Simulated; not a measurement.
# ScF3: response to strain

ScF3 is deformed so: equal xx and yy strain of -2 %. What stress and forces result, by LAPW, PAW and all-electron datasets made for the crystal?

Method: DFT LDA, scalar-relativistic.

### Step 1. The system as given

The structure is cubic, space group Pm-3m (No. 221). Conventional cell: a = 4.012 Å, b = 4.012 Å, c = 4.012 Å, α = 90.00°, β = 90.00°, γ = 90.00°. Around Sc (site symmetry m-3m) lie 6 F at 2.01 Å. F (site symmetry 4/mmm) is surrounded by 2 Sc at 2.01 Å.

As a file:

```
Sc F
1.0
     4.01245    0.00000    0.00000
     0.00000    4.01245    0.00000
     0.00000    0.00000    4.01245
Sc F
1 3
Direct
  0.00000 0.00000 0.00000
  0.50000 0.00000 0.00000
  0.00000 0.50000 0.00000
  0.00000 0.00000 0.50000
```

Atoms are numbered in the order of the input: Sc1, F2, F3, F4.

### Step 2. After the deformation

Space group Pm-3m before, P4/mmm after.

### Step 3. All-electron LAPW

input.yaml

```yaml
crystal:
  lattice:
    - [3.932201, 0.0, 0.0]
    - [0.0, 3.932201, 0.0]
    - [0.0, 0.0, 4.01245]
  atoms:
    - { symbol: Sc, position: [0.0, 0.0, 0.0] }
    - { symbol: F, position: [0.5, 0.0, 0.0] }
    - { symbol: F, position: [0.0, 0.5, 0.0] }
    - { symbol: F, position: [0.0, 0.0, 0.5] }
kpoints:
  mp_grid: { grid: [6, 6, 6] }
  band_path:
    path:
      - [0.0, 0.0, 0.0]
      - [0.0, 0.5, 0.0]
      - [0.5, 0.5, 0.0]
      - [0.0, 0.0, 0.0]
      - [0.0, 0.0, 0.5]
      - [0.0, 0.5, 0.5]
      - [0.5, 0.5, 0.5]
      - [0.0, 0.0, 0.5]
      - [0.0, 0.5, 0.0]
    npoints: 5
scf:
  occupations: { method: fermi_dirac, width: 0.02 }
hamiltonian:
  xc: lda
  pseudopotentials: { kind: all_electron, lapw: { basis_error: 0.001 } }
output:
  forces: true
  stress: true
  eigenvalues: true
```

The run is started by

```bash
> dft run input.yaml --threads 1 --pin off --max-ram 4096MiB --backend cpu --events-out ev --progress --plain --runs-dir out
```

The log of the run, shortened:

```text
LAPW: plane waves up to 10.245 Å⁻¹, error target 1.0e-3 eV per atom; small_component_spin mean_spin; F in spheres of 0.940 Å, 9 of its electrons in bands, Dirac shells []; Sc in spheres of 1.026 Å, 19 of its electrons in bands, Dirac shells []
[...]
Pseudopotentials: kind: all_electron
Pseudopotential: Sc, LAPW, valence charge 19, Koelling and Harmon's equation, gaussian nucleus
Pseudopotential: F, LAPW, valence charge 9, Koelling and Harmon's equation, gaussian nucleus
Functional definition: SPW92
[...]
Crystal: 4 atoms, lattice volume = 62.041 Å³
Basis set: ecut = 399.8931006882888 eV, 1157 PW (Γ), exchange–correlation at level 2
Bands: 28, of which v1, the nominal top of the filled ones, is band 23 counted from 1 (22 counted from 0)
Symmetry: 16 space group operations
Space group: P4/mmm (ITA 123), of the structure as read, at distance tolerance 4.0e-5 Å
k-points: 40 of 216
[...]
SCF iter   1: F=—  HF=-28871.487017 eV  |F-HF|=—  |Δ(HF+E_count)|=         —  Δρ=7.20e-2  dr2=3.42e0  ethr=7.44e-3  ⟨swp⟩=2.0  Hψ=7425  notcnv=0
[...]
the basis was enlarged: its passes take 34.2 KiB over the memory plan, 1 of 1 planned eigensolver slots
[...]
SCF iter  10: F=-28869.044959 eV  HF=-28869.044959 eV  |F-HF|=1.47e-8  |Δ(HF+E_count)|=   7.85e-7  Δρ=2.77e-6  dr2=5.18e-9  ethr=3.81e-10  ⟨swp⟩=3.0  Hψ=3576  notcnv=0
[...]
NSCF: frozen V_eff on 41 k-points
SCF converged after 10 iterations
Free energy (F): -28869.044959 eV
[...]
E sigma→0 (E₀):  -28869.044959 eV
Fermi energy:    3.074208 eV
[...]
--- Forces (eV/Å), atoms counted from 1 ---
  atom   1  Sc     0.00000000     0.00000000     0.00000000
  atom   2  F      0.00000000    -0.00000000    -0.00000000
  atom   3  F     -0.00000000    -0.00000000     0.00000000
  atom   4  F     -0.00000000    -0.00000000     0.00000000
[...]
--- Stress (GPa, compression-positive) ---
        3.107801       0.000000       0.000000
        0.000000       3.107801       0.000000
        0.000000       0.000000      -2.260197
  P = ⅓ Tr σ = 1.3185 GPa (13.185 kbar)
--- Band table (eV; the first three rows and the last of 40) ---
[...]
```

It took 49 s on 1 thread of Arm Neoverse V1, shared host; peak memory 0.46 GiB.

Read from it: pressure 1.32 GPa; gap 6.37 eV, indirect from A to Γ.

### Step 4. Frozen-core PAW

input.yaml

```yaml
crystal:
  lattice:
    - [3.932201, 0.0, 0.0]
    - [0.0, 3.932201, 0.0]
    - [0.0, 0.0, 4.01245]
  atoms:
    - { symbol: Sc, position: [0.0, 0.0, 0.0] }
    - { symbol: F, position: [0.5, 0.0, 0.0] }
    - { symbol: F, position: [0.0, 0.5, 0.0] }
    - { symbol: F, position: [0.0, 0.0, 0.5] }
kpoints:
  mp_grid: { grid: [6, 6, 6] }
scf:
  occupations: { method: fermi_dirac, width: 0.02 }
hamiltonian:
  xc: lda
  pseudopotentials: { kind: paw }
output:
  forces: true
  stress: true
  eigenvalues: true
  efg: { contact_densities: true }
  write_density: true
  write_potential: true
  elf: true
  volumetric_format: npy
```

The run is started by

```bash
> dft run input.yaml --threads 1 --pin off --max-ram 4096MiB --backend cpu --events-out ev --progress --plain --runs-dir out
```

The log of the run:

```text
Engine: dft
Pseudopotentials: kind: paw
Pseudopotential: Sc, paw, valence charge 11, recommended cutoff 420 eV (normal)
Pseudopotential: F, paw, valence charge 7, recommended cutoff 420 eV (normal)
Functional definition: SPW92
  exchange = slater_x
  correlation = pw_c
Crystal: 4 atoms, lattice volume = 62.041 Å³
Basis set: ecut = 420 eV, 1221 PW (Γ)
Bands: 20, of which v1, the nominal top of the filled ones, is band 16 counted from 1 (15 counted from 0)
Symmetry: 16 space group operations
Space group: P4/mmm (ITA 123), of the structure as read, at distance tolerance 4.0e-5 Å
k-points: 40 of 216
Non-local potential: Sc, projectors of the file, l = 0: 3, l = 1: 2, l = 2: 3, l = 3: 1
Non-local potential: F, projectors of the file, l = 0: 2, l = 1: 2, l = 2: 1
PAW form: soft (Blöchl's): semilocal exchange-correlation on the pseudo side does not see the compensation charge
PAW frozen core: Sc, regenerated for the run's functional, and the local potential with it (the file was generated under x = pbe(κ = 0.804, μ = 0.2195149727645171), c = pbe(β = 0.06672455060314922))
PAW frozen core: F, regenerated for the run's functional, and the local potential with it (the file was generated under x = pbe(κ = 0.804, μ = 0.2195149727645171), c = pbe(β = 0.06672455060314922))
PAW one-centre angular grid: Sc, 590 points (default); XC on 64 Gauss nodes
PAW one-centre angular grid: F, 110 points (default); XC on 64 Gauss nodes
Initial density: superposition of atomic densities (neutral atoms: chi_scale 0, normalization atom), corrected by the library's trained network
Initial wavefunctions: pseudopotential atomic-orbital guess
Functional: x = slater, c = lda
SCF iter   1: F=—  HF=-4477.829612 eV  |F-HF|=—  |Δ(HF+E_count)|=         —  Δρ=1.85e-2  dr2=1.51e-1  ethr=1.77e-3  ⟨swp⟩=5.8  Hψ=3594  notcnv=0
preconditioner: auto → Resta (q_TF=auto, 2.443 Å⁻¹)  ε∞=3.3  [insulator: Δε(μ)=6.061 eV  Ē_g=17.197 eV  σ=0.020 eV  W_gap=1.00  n_scr=18 (ndim 8)  ℏωp=25.8 eV  f_vac=0.285  D(μ)=0.00/eV (n_scr^D=0)  ε∞_Penn≈3.3]
SCF iter   2: F=—  HF=-4477.790306 eV  |F-HF|=—  |Δ(HF+E_count)|=   3.93e-2  Δρ=5.81e-3  dr2=8.00e-3  ethr=4.73e-4  ⟨swp⟩=2.0  Hψ=1634  notcnv=0
SCF iter   3: F=—  HF=-4477.787937 eV  |F-HF|=—  |Δ(HF+E_count)|=   2.37e-3  Δρ=1.96e-3  dr2=1.28e-3  ethr=2.50e-5  ⟨swp⟩=2.1  Hψ=1324  notcnv=0
SCF iter   4: F=—  HF=-4477.787552 eV  |F-HF|=—  |Δ(HF+E_count)|=   3.86e-4  Δρ=3.27e-4  dr2=4.96e-5  ethr=4.01e-6  ⟨swp⟩=2.0  Hψ=1513  notcnv=0
SCF iter   5: F=—  HF=-4477.787551 eV  |F-HF|=—  |Δ(HF+E_count)|=   1.08e-6  Δρ=1.27e-4  dr2=6.52e-6  ethr=1.55e-7  ⟨swp⟩=2.1  Hψ=1156  notcnv=0
SCF iter   6: F=—  HF=-4477.787550 eV  |F-HF|=—  |Δ(HF+E_count)|=   6.75e-7  Δρ=3.24e-5  dr2=7.49e-7  ethr=2.04e-8  ⟨swp⟩=2.0  Hψ=1214  notcnv=0
SCF iter   7: F=-4477.787551 eV  HF=-4477.787551 eV  |F-HF|=7.40e-8  |Δ(HF+E_count)|=   9.97e-7  Δρ=8.38e-6  dr2=6.48e-8  ethr=3.13e-10  ⟨swp⟩=8.8  Hψ=5301  notcnv=0
SCF 1 converged in 7 iterations: F = -4477.787551 eV  dr2 = 6.48e-8
SCF converged after 7 iterations
Free energy (F): -4477.787551 eV
Harris-Foulkes:  -4477.787551 eV  (|F-HF|=7.40e-8)
Internal energy: -4477.787551 eV  (E = F + TS)
E sigma→0 (E₀):  -4477.787551 eV
Fermi energy:    2.937060 eV
--- Per-component energies (eV) ---
  E_band       = -386.286251
  E_kinetic    = 879.211669
  E_local      = -3338.429612  (includes V_loc(G=0)·N_el)
  E_nonlocal   = 307.894192
  E_hartree    = 1256.721424
  E_xc         = -338.184392
  E_vxc        = -432.870720  (∫ρ·V_xc dr)
  E_paw        = -1471.080275  (= ΣΔE_a)
  E_vpaw       = -315.547419  (= ΣTr[D̂ρ^β])
  E_aug_tail   = 0.006088  (compensation charges beyond the density's cutoff)
  E_ewald      = -1774.571323
  E_core_change = 0.644678  (= ΣΔE_core)
  E_smearing   = -0.000000  (= −TS)
  E_closure    = -0.000000  (closes the sum)
  Σ components = -4477.787551   (vs F -4477.787551, Δ=0.00e0)
--- Forces (eV/Å), atoms counted from 1 ---
  atom   1  Sc    -0.00000000     0.00000000     0.00000000
  atom   2  F     -0.00000000    -0.00000000    -0.00000000
  atom   3  F      0.00000000    -0.00000000    -0.00000000
  atom   4  F      0.00000000    -0.00000000     0.00000000
  max |Σ_I F_I| component: 3.15e-29 eV/Å
--- Stress (GPa, compression-positive) ---
        3.044012       0.000000       0.000000
        0.000000       3.044012       0.000000
        0.000000       0.000000      -2.312959
  P = ⅓ Tr σ = 1.2584 GPa (12.584 kbar)
--- PAW observables at the nuclei: V_zz in 10²¹ V/m², potentials from the cell's mean, atoms counted from 1 ---
  atom   1  Sc V_zz =    +1.370135   η = 0.0000   by run symmetry: allowed
            electrostatic potential = -2363.068778 V   contact ρ = 48235.361731 e/Å³
  atom   2  F  V_zz =    +4.855455   η = 0.0224   by run symmetry: allowed
            electrostatic potential = -733.578716 V   contact ρ = 3084.352571 e/Å³
  atom   3  F  V_zz =    +4.855455   η = 0.0224   by run symmetry: allowed
            electrostatic potential = -733.578716 V   contact ρ = 3084.352571 e/Å³
  atom   4  F  V_zz =    +5.628756   η = 0.0000   by run symmetry: allowed
            electrostatic potential = -733.765261 V   contact ρ = 3084.326082 e/Å³
--- Band table (eV; the first three rows and the last of 40) ---
  k-point 0: bands = ["-45.3792", "-24.4144", "-24.4144", "-24.3519", "-20.0891", "-19.8622", "-19.6027", "-2.0576", "-2.0406", "-2.0406", "-1.0112", "-0.9493", "-0.9493", "-0.8264", "-0.7505", "-0.7505", "6.1156", "6.1266", "6.1266", "7.4255"]
  k-point 1: bands = ["-45.3780", "-24.4771", "-24.4133", "-24.4133", "-20.0680", "-19.8609", "-19.3852", "-2.2754", "-2.0105", "-2.0105", "-1.1781", "-1.0421", "-0.9594", "-0.9594", "-0.8714", "-0.8714", "6.1254", "6.3574", "6.3574", "7.8216"]
  k-point 2: bands = ["-45.3755", "-24.7017", "-24.4109", "-24.4109", "-20.0489", "-19.8581", "-18.9423", "-2.8864", "-1.9263", "-1.9263", "-1.5916", "-1.1713", "-1.1713", "-1.1009", "-0.9310", "-0.9310", "6.1452", "6.8165", "6.8165", "8.1602"]
  k-point 39: bands = ["-45.3604", "-24.9831", "-24.9831", "-24.7879", "-18.7914", "-18.7914", "-18.7079", "-3.5724", "-3.5627", "-3.2065", "-2.8829", "-2.6762", "-2.6762", "-0.3600", "-0.2540", "-0.2540", "7.8861", "7.8861", "7.9609", "10.8842"]
```

Run time: 5.5 s. Hardware: 1 thread of Arm Neoverse V1, shared host; peak memory 0.36 GiB.

This run gives: pressure 1.26 GPa; gap on the k mesh 6.37 eV; Vzz Sc1 1.37 (η = 0.00), F2 4.86 (η = 0.02), F4 5.63 (η = 0.00) (10²¹ V/m²).

Density in a lattice plane of the grid's cell (edges 3.93 and 4.01 Å, at 0.000 of the third edge), which holds Sc and F.

Values in e/Å³, 12 rows by 12 columns:
```
 6.35  4.77  1.70  0.44  1.14  4.32  7.81  4.32  1.14  0.44  1.70  4.77
 2.48  1.63  0.53  0.20  0.40  1.00  1.56  1.00  0.40  0.20  0.53  1.63
 0.62  0.44  0.21  0.10  0.12  0.19  0.24  0.19  0.12  0.10  0.21  0.44
 1.49  0.99  0.38  0.12  0.05  0.04  0.05  0.04  0.05  0.12  0.38  0.99
 7.82  4.38  1.04  0.19  0.05  0.02  0.02  0.02  0.05  0.19  1.04  4.38
13.37  7.60  1.58  0.24  0.06  0.02  0.01  0.02  0.06  0.24  1.58  7.60
 7.82  4.38  1.04  0.19  0.05  0.02  0.02  0.02  0.05  0.19  1.04  4.38
 1.49  0.99  0.38  0.12  0.05  0.04  0.05  0.04  0.05  0.12  0.38  0.99
 0.62  0.44  0.21  0.10  0.12  0.19  0.24  0.19  0.12  0.10  0.21  0.44
 2.48  1.63  0.53  0.20  0.40  1.00  1.56  1.00  0.40  0.20  0.53  1.63
 6.35  4.77  1.70  0.44  1.14  4.32  7.81  4.32  1.14  0.44  1.70  4.77
 7.28  6.37  2.64  0.62  1.83  7.92 14.04  7.92  1.83  0.62  2.64  6.37
```
Columns run along the first of these edges and rows up along the second, over one cell in 12 and 12 even steps from the bottom left corner. Atoms in the plane (fractional): Sc at (0.00, 0.00), F at (0.50, 0.00), F at (0.00, 0.50).

ELF in the same plane.

Ten even steps from '0' (0.00) to '9' (0.81):
```
246874158997679985147864
788863148999999984136888
988641036899999863014688
554210014688988641001245
221100001356665310000112
555432000112321100023455
999875200000000000257899
999997420000000002479999
679998631000000013689997
568998741000000014789986
679998631000000013689997
999997420000000002479999
999875200000000000257899
555432000112321100023455
221100001356665310000112
554210014688988641001245
988641036899999863014688
788863148999999984136888
246874158997679985147864
015884158986468985148851
```
Columns run along the first of these edges and rows up along the second, over one cell in 24 and 20 even steps from the bottom left corner. Atoms in the plane (fractional): Sc at (0.00, 0.00), F at (0.50, 0.00), F at (0.00, 0.50).

Both are smooth fields of the valence electrons: close to the nuclei they are not physical.

The highest ELF values outside the cores: 0.82 in the shell around F, 0.6 Å from F.

### Step 5. Datasets made for this crystal

input.yaml: that of step 4 with these lines changed.

```diff
@@ -16,3 +16,3 @@
   xc: lda
-  pseudopotentials: { kind: paw }
+  pseudopotentials: { kind: all_electron, datasets: crystal }
 output:
@@ -22,5 +22 @@
   efg: { contact_densities: true }
-  write_density: true
-  write_potential: true
-  elf: true
-  volumetric_format: npy
```

The run is started by

```bash
> dft run input.yaml --threads 1 --pin off --max-ram 4096MiB --backend cpu --events-out ev --progress --plain --runs-dir out
```

The log of the run, shortened:

```text
[...]
Pseudopotentials: kind: all_electron
Pseudopotential: Sc, paw, valence charge 11, recommended cutoff 420 eV (normal), Koelling and Harmon's equation, gaussian nucleus
Pseudopotential: F, paw, valence charge 7, recommended cutoff 420 eV (normal), Koelling and Harmon's equation, gaussian nucleus
Functional definition: SPW92
[...]
Crystal: 4 atoms, lattice volume = 62.041 Å³
Basis set: ecut = 420 eV, 1221 PW (Γ)
Bands: 20, of which v1, the nominal top of the filled ones, is band 16 counted from 1 (15 counted from 0)
Symmetry: 16 space group operations
Space group: P4/mmm (ITA 123), of the structure as read, at distance tolerance 4.0e-5 Å
k-points: 40 of 216
[...]
SCF iter   1: F=—  HF=-28871.269137 eV  |F-HF|=—  |Δ(HF+E_count)|=         —  Δρ=1.18e-1  dr2=7.54e0  ethr=2.23e-2  ⟨swp⟩=2.0  Hψ=3689  notcnv=0
[...]
  P = ⅓ Tr σ = 1.3184 GPa (13.184 kbar)
--- PAW observables at the nuclei: V_zz in 10²¹ V/m², potentials from the cell's mean, atoms counted from 1 ---
  atom   1  Sc V_zz =    +1.438241   η = 0.0000   by run symmetry: allowed
            electrostatic potential = -2359.901036 V   contact ρ = 48280.279473 e/Å³
  atom   2  F  V_zz =    +4.811086   η = 0.0225   by run symmetry: allowed
            electrostatic potential = -731.507789 V   contact ρ = 3085.335026 e/Å³
  atom   3  F  V_zz =    +4.811086   η = 0.0225   by run symmetry: allowed
            electrostatic potential = -731.507789 V   contact ρ = 3085.335027 e/Å³
  atom   4  F  V_zz =    +5.571742   η = 0.0000   by run symmetry: allowed
            electrostatic potential = -731.704354 V   contact ρ = 3085.309559 e/Å³
--- Band table (eV; the first three rows and the last of 40) ---
  k-point 0: bands = ["-45.2397", "-24.2661", "-24.2661", "-24.2045", "-19.9504", "-19.7259", "-19.4661", "-1.9177", "-1.8991", "-1.8991", "-0.8748", "-0.8121", "-0.8121", "-0.6877", "-0.6133", "-0.6133", "6.2516", "6.2624"]
[...]
```

Wall time 18 s (1 thread of Arm Neoverse V1, shared host); peak memory 0.56 GiB.

Read from it: pressure 1.32 GPa; gap on the k mesh 6.37 eV; Vzz Sc1 1.44 (η = 0.00), F2 4.81 (η = 0.02), F4 5.57 (η = 0.00) (10²¹ V/m²).

### Step 6. Stress and forces compared

Stress (GPa, compression positive):

```csv
method,xx,yy,zz,yz,xz,xy
LAPW,3.11,3.11,-2.26,0.00,0.00,0.00
PAW,3.04,3.04,-2.31,0.00,0.00,0.00
crystal datasets,3.11,3.11,-2.26,0.00,0.00,0.00
```

| method | pressure (GPa) | gap on the k mesh (eV) | Vzz Sc1 (10²¹ V/m²) | Vzz F2 (10²¹ V/m²) | Vzz F4 (10²¹ V/m²) | SCF cycles, by the record's count |
| --- | --- | --- | --- | --- | --- | --- |
| LAPW | 1.32 | 6.37 | – | – | – | 10 |
| PAW | 1.26 | 6.37 | 1.37 | 4.86 | 5.63 | 7 |
| crystal datasets | 1.32 | 6.37 | 1.44 | 4.81 | 5.57 | 10 |

### Step 7. Outcome

```
                                 quantity                                           value
                                 pressure  LAPW 1.32, PAW 1.26, crystal datasets 1.32 GPa
largest shear or deviatoric stress (LAPW)                                        3.58 GPa
```

**Reading.** The largest part of the stress beyond the pressure is 3.58 GPa in size, in the zz component; the atoms are carried along and not relaxed. No run of the undeformed cell stands beside it, so pressure and stress hold what the given cell had before the change, as far as its symmetry allows. PAW: stress within 0.07 GPa of LAPW. Crystal datasets: stress within 0.01 GPa of LAPW.
